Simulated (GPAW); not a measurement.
## CdPbS2 in GPAW: convergence with k mesh

Input of the first run (k mesh 2 × 2 × 1); the others differ in this setting and in those tied to it:

run.py

```python
from ase import Atoms
from ase.dft.bandgap import bandgap
from ase.io import write
from ase.units import GPa
from gpaw import GPAW, PW

atoms = Atoms(['Pb', 'Cd', 'S', 'S'],
              cell=[[4.091581, 0.0, 0.0],
                    [0.0, 4.091581, 0.0],
                    [0.0, 0.0, 5.794427]],
              scaled_positions=[[0.5, 0.5, 0.5],
                                [0.0, 0.0, 0.0],
                                [0.5, 0.5, 0.0],
                                [0.0, 0.0, 0.5]],
              pbc=True)

calc = GPAW(mode=PW(600),
            xc='LDA',
            kpts={'size': (2, 2, 1), 'gamma': True},
            occupations={'name': 'fermi-dirac', 'width': 0.05},
            nbands=32,
            convergence={'density': 1e-05, 'energy': 1e-05},
            maxiter=100,
            txt='gpaw.txt')
atoms.calc = calc
energy = atoms.get_potential_energy()
forces = atoms.get_forces()
stress = atoms.get_stress()
calc.write('gs.gpw')
write('result.traj', atoms)
print(f'Energy: {energy:.6f} eV')
print('Forces (eV/A):')
print(forces.round(4))
print('Stress (GPa):', (stress / GPa).round(3))
print('Fermi level:', round(calc.get_fermi_level(), 4), 'eV')
print(f'Gap: {bandgap(calc)[0]:.4f} eV, direct: {bandgap(calc, direct=True)[0]:.4f} eV')
```

Potentials or basis: the program's PAW data sets (release 1.2.1) made for this functional, pw.

Run with:

```console
$ OMP_NUM_THREADS=1 python run.py
```

The cell comes from a database or a generator and needn't be the stable form of this composition.

Hardware: 1 thread of Arm Neoverse V1 (shared host).

| k mesh | energy less the tightest run, at zero smearing (meV/atom) | pressure (GPa) | SCF cycles | CPU time (s) | peak memory (GiB) |
| --- | --- | --- | --- | --- | --- |
| 2 × 2 × 1 | -179.50 | -8.85 | 12 | 8.5 | 0.17 |
| 2 × 2 × 2 | 269.98 | -3.83 | 10 | 13 | 0.18 |
| 3 × 3 × 2 | 42.47 | -5.35 | 10 | 13 | 0.18 |
| 4 × 4 × 3 | -17.54 | -5.99 | 10 | 24 | 0.19 |
| 5 × 5 × 4 | -1.75 | -5.93 | 10 | 33 | 0.21 |
| 6 × 6 × 4 | 3.59 | -5.78 | 10 | 57 | 0.24 |
| 7 × 7 × 5 | -1.15 | -5.87 | 10 | 57 | 0.24 |
| 9 × 9 × 6 | 0.00 | -5.88 | 10 | 110 | 0.31 |

Against the tightest run, the pressure stays within 0.1 GPa from 5 × 5 × 4 on. Not settled before the last step: the energy (to 1 meV/atom). Meshes of other sizes hit other points, so gaps and Fermi surfaces needn't settle smoothly. The tightest run that finished is the yardstick and may itself not be fully converged.

The run has no spin-orbit coupling, so splittings on Pb are missing.
